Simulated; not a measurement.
# CaAs2Pd2: elastic constants

This session takes CaAs2Pd2 and sets out to find the equilibrium cell, tighten the relaxation for response calculations and compute the elastic constants.

Method: DFT r2SCAN, scalar-relativistic, plane waves, PAW.

### 1 The starting structure

It takes space group I4/mmm (No. 139, tetragonal). Conventional cell: a = 4.310 Å, b = 4.310 Å, c = 10.227 Å, α = 90.00°, β = 90.00°, γ = 90.00°. Ca (site symmetry 4/mmm) is surrounded by 8 As at 3.29 Å and 8 Pd at 3.34 Å. As (site symmetry 4mm) has 1 As at 2.46 Å and 4 Pd at 2.53 Å and 4 Ca at 3.29 Å as nearest neighbours. Around Pd (site symmetry -4m2) lie 4 As at 2.53 Å.

Coordinates:

```
CELL_PARAMETERS angstrom
-2.15490 2.15490 5.11336
2.15490 -2.15490 5.11336
2.15490 2.15490 -5.11336
ATOMIC_POSITIONS crystal
Ca 0.00000 0.00000 0.00000
As 0.37975 0.37975 0.00000
As 0.62025 0.62025 0.00000
Pd 0.75000 0.25000 0.50000
Pd 0.25000 0.75000 0.50000
```

The structure comes from the Materials Project (structure only).

(A quick probe on a coarse mesh, which set the mesh and smearing, is not shown.)

### 3 Relaxing cell and atoms

input.yaml reads:

```yaml
crystal:
  lattice:
    - [-2.1548951894, 2.1548951894, 5.1133625126]
    - [2.1548951894, -2.1548951894, 5.1133625126]
    - [2.1548951894, 2.1548951894, -5.1133625126]
  atoms:
    - { symbol: Ca, position: [0.0, 0.0, 0.0] }
    - { symbol: As, position: [0.37974732, 0.37974732, 0.0] }
    - { symbol: As, position: [0.62025268, 0.62025268, 0.0] }
    - { symbol: Pd, position: [0.75, 0.25, 0.5] }
    - { symbol: Pd, position: [0.25, 0.75, 0.5] }
basis:
  ecutwfc: 500
kpoints:
  mp_grid: { grid: [12, 12, 12] }
hamiltonian:
  xc: r2scan
scf:
  occupations: { method: gaussian, width: 0.1 }
output:
  forces: true
  stress: true
  eigenvalues: true
relax:
  adjacent_minimum: "off"
  f_tol: 0.005
  max_steps: 80
  cell: { stress_tol: 0.05 }
```

Launch:

```
$ dft run input.yaml --threads 4 --pin off --max-ram 10240MiB --backend cpu --events-out ev --progress --plain --runs-dir out
```

The session goes on with these runs: relaxing to 0.001 eV/Å, with the smearing for a metal; elastic constants, atoms relaxed.

Q: Predict the outcome of this session. Wanted: relaxed cell; volume; formation energy; C11, C12, C44; C33, C13, C66; B, G, E; Poisson ratio; Debye temperature.

**Answer**, as computed:

```
                                                               quantity                                                                       value
                                            relaxed cell (conventional)  a = 4.296 Å, b = 4.296 Å, c = 10.263 Å, α = 90.00°, β = 90.00°, γ = 90.00°
                                                   space group (0.01 Å)                                                            I4/mmm (No. 139)
                                                                 volume                                                               18.94 Å³/atom
formation energy (elements from runs with the same settings, not shown)                                                               -0.80 eV/atom
                                            C11, C12, C44 (relaxed-ion)                                                             140, 58, 35 GPa
                                            C33, C13, C66 (relaxed-ion)                                                             148, 82, 17 GPa
                                           B, G, E (Hill) (relaxed-ion)                                                              96, 29, 80 GPa
                                            Poisson ratio (relaxed-ion)                                                                        0.36
                                                      Debye temperature                                                                       256 K
```

**Reading.** Relaxation left the volume within 0.5 % of the start. A measured lattice constant a of CaAs2Pd2 is 4.2824 Å (powder; “Superconducting and Normal State Properties of APd2As2 (A = Ca, Sr, Ba) Single Crystals”, 2013, arxiv:1304.7148); the calculated 4.296 Å misses it by +0.3 %. A measured lattice constant c of CaAs2Pd2 is 10.088 Å (powder; “Superconducting and Normal State Properties of APd2As2 (A = Ca, Sr, Ba) Single Crystals”, 2013, arxiv:1304.7148); the calculated 10.263 Å misses it by +1.7 %. That is the cell relaxed with r2SCAN, without thermal expansion or zero-point motion. The tensor is positive definite (least eigenvalue 17 GPa), so the crystal resists every homogeneous strain. By Pugh's rule of thumb B/G = 3.28 (over 1.75) points to a ductile solid; Young's modulus ranges from about 50 to 97 GPa with direction. A measured Debye temperature of CaAs2Pd2 is 276 K (“Superconducting and Normal State Properties of APd2As2 (A = Ca, Sr, Ba) Single Crystals”, 2013, arxiv:1304.7148); the calculated 256 K misses it by -7.1 %.

**Sources of the measured values.**

“Superconducting and Normal State Properties of APd2As2 (A = Ca, Sr, Ba) Single Crystals”, 2013, arxiv:1304.7148 reports, for a bulk crystal of CaAs2Pd2: debye temperature 276 ± 1 K; lattice constant a 4.2824 ± 0.0002 Å; lattice constant c 10.088 ± 0.0004 Å.

Wall time of the runs with 5 atoms in the input: r2SCAN single point, 5.2 s; r2SCAN cell relaxation (2 runs), 88 to 94 s each; r2SCAN elastic-constant run, 23 min. They ran on 4 threads of Arm Neoverse V1. The times give a sense of scale, and aren't a controlled comparison. The hosts were shared, so the times are rough. The program was a development build.
